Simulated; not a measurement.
**Ionisation of N: one atom, several choices of functional**

Aim: the ionisation energy of N ([He] 2s2 2p3) to N⁺ ([He] 2s2 2p2) for each choice of functional, and which comes nearest the tabulated value.

The numbers are computed with a radial shooting solver on a logarithmic mesh, Libxc functionals (non-relativistic Kohn-Sham, spin-unpolarised, spherical densities, point nucleus), except any that are marked as measured or tabulated.

## (1) The system

- element: nitrogen (Z = 7)
- charge: 0
- electrons: 7
- configuration: [He] 2s2 2p3
- ion: N⁺, [He] 2s2 2p2
- choices: MS2 meta-GGA; revTPSS; r2SCAN; LDA (Slater exchange, Perdew-Zunger correlation); PBEsol; XLYP; BP86; exchange-only PBE

The outer shells:

N
```
[He] core
2s [↑↓]
2p [↑ ][↑ ][↑ ]
```

N⁺
```
[He] core
2s [↑↓]
2p [↑ ][↑ ][  ]
```

## (2) MS2 meta-GGA: N

Input:

```text
Z 7
configuration [He] 2s2 2p3
relativity non-relativistic
functional ms2,regtpss
spin unpolarised
nucleus point
```

## (3) MS2 meta-GGA: N⁺

Input:

```text
Z 7
configuration [He] 2s2 2p2
relativity non-relativistic
functional ms2,regtpss
spin unpolarised
nucleus point
```

## (4) revTPSS: N

Input:

```text
Z 7
configuration [He] 2s2 2p3
relativity non-relativistic
functional revtpss,revtpss
spin unpolarised
nucleus point
```

## (5) revTPSS: N⁺

Input:

```text
Z 7
configuration [He] 2s2 2p2
relativity non-relativistic
functional revtpss,revtpss
spin unpolarised
nucleus point
```

## (6) r2SCAN: N

Input:

```text
Z 7
configuration [He] 2s2 2p3
relativity non-relativistic
functional r2scan,r2scan
spin unpolarised
nucleus point
```

## (7) r2SCAN: N⁺

Input:

```text
Z 7
configuration [He] 2s2 2p2
relativity non-relativistic
functional r2scan,r2scan
spin unpolarised
nucleus point
```

## (8) LDA (Slater exchange, Perdew-Zunger correlation): N

Input:

```text
Z 7
configuration [He] 2s2 2p3
relativity non-relativistic
functional lda,pz
spin unpolarised
nucleus point
```

## (9) LDA (Slater exchange, Perdew-Zunger correlation): N⁺

Input:

```text
Z 7
configuration [He] 2s2 2p2
relativity non-relativistic
functional lda,pz
spin unpolarised
nucleus point
```

## (10) PBEsol: N

Input:

```text
Z 7
configuration [He] 2s2 2p3
relativity non-relativistic
functional pbe_sol,pbe_sol
spin unpolarised
nucleus point
```

## (11) PBEsol: N⁺

Input:

```text
Z 7
configuration [He] 2s2 2p2
relativity non-relativistic
functional pbe_sol,pbe_sol
spin unpolarised
nucleus point
```

## (12) XLYP: N

Input:

```text
Z 7
configuration [He] 2s2 2p3
relativity non-relativistic
functional xlyp
spin unpolarised
nucleus point
```

## (13) XLYP: N⁺

Input:

```text
Z 7
configuration [He] 2s2 2p2
relativity non-relativistic
functional xlyp
spin unpolarised
nucleus point
```

## (14) BP86: N

Input:

```text
Z 7
configuration [He] 2s2 2p3
relativity non-relativistic
functional b88,p86
spin unpolarised
nucleus point
```

## (15) BP86: N⁺

Input:

```text
Z 7
configuration [He] 2s2 2p2
relativity non-relativistic
functional b88,p86
spin unpolarised
nucleus point
```

## (16) exchange-only PBE: N

Input:

```text
Z 7
configuration [He] 2s2 2p3
relativity non-relativistic
functional pbe,
spin unpolarised
nucleus point
```

## (17) exchange-only PBE: N⁺

Input:

```text
Z 7
configuration [He] 2s2 2p2
relativity non-relativistic
functional pbe,
spin unpolarised
nucleus point
```

Q: Predict the outcome of this session. Wanted: for each run, functional; E(N); Δ-SCF; −ε(HOMO); <r> HOMO; error.

**Answer**, as computed:

```csv
functional,E(N) (hartree),Δ-SCF (eV),−ε(HOMO) (eV),<r> HOMO (bohr),error (eV)
MS2 meta-GGA,-54.47670,13.517,7.052,1.483,-1.02
revTPSS,-54.46445,13.517,7.045,1.486,-1.02
r2SCAN,-54.42522,13.655,7.201,1.479,-0.88
"LDA (Slater exchange, Perdew-Zunger correlation)",-54.02250,13.737,7.247,1.481,-0.80
PBEsol,-54.20997,13.527,7.041,1.484,-1.01
XLYP,-54.52858,13.627,7.114,1.488,-0.91
BP86,-54.48423,13.685,7.192,1.480,-0.85
exchange-only PBE,-54.22330,12.734,6.312,1.508,-1.80
```

In words: The NIST Atomic Spectra Database lists 14.534 eV (measured). The smallest miss is that of LDA (Slater exchange, Perdew-Zunger correlation) (-0.80 eV), the largest that of exchange-only PBE (-1.80 eV). The ionisation energies span 1.00 eV, the total energies of N 13.8 eV: most of the change in the total cancels in the difference. Spin polarisation and multiplet splitting are left out, so open shells lie too high by an amount that depends on their filling.

**Sources of the measured values.**

NIST Atomic Spectra Database reports: ionisation energy of N 14.5341 eV.

Cost: 16 timed runs behind this needed 0.03 to 0.07 s of wall time each (median 0.04 s), on one thread (processor not recorded).
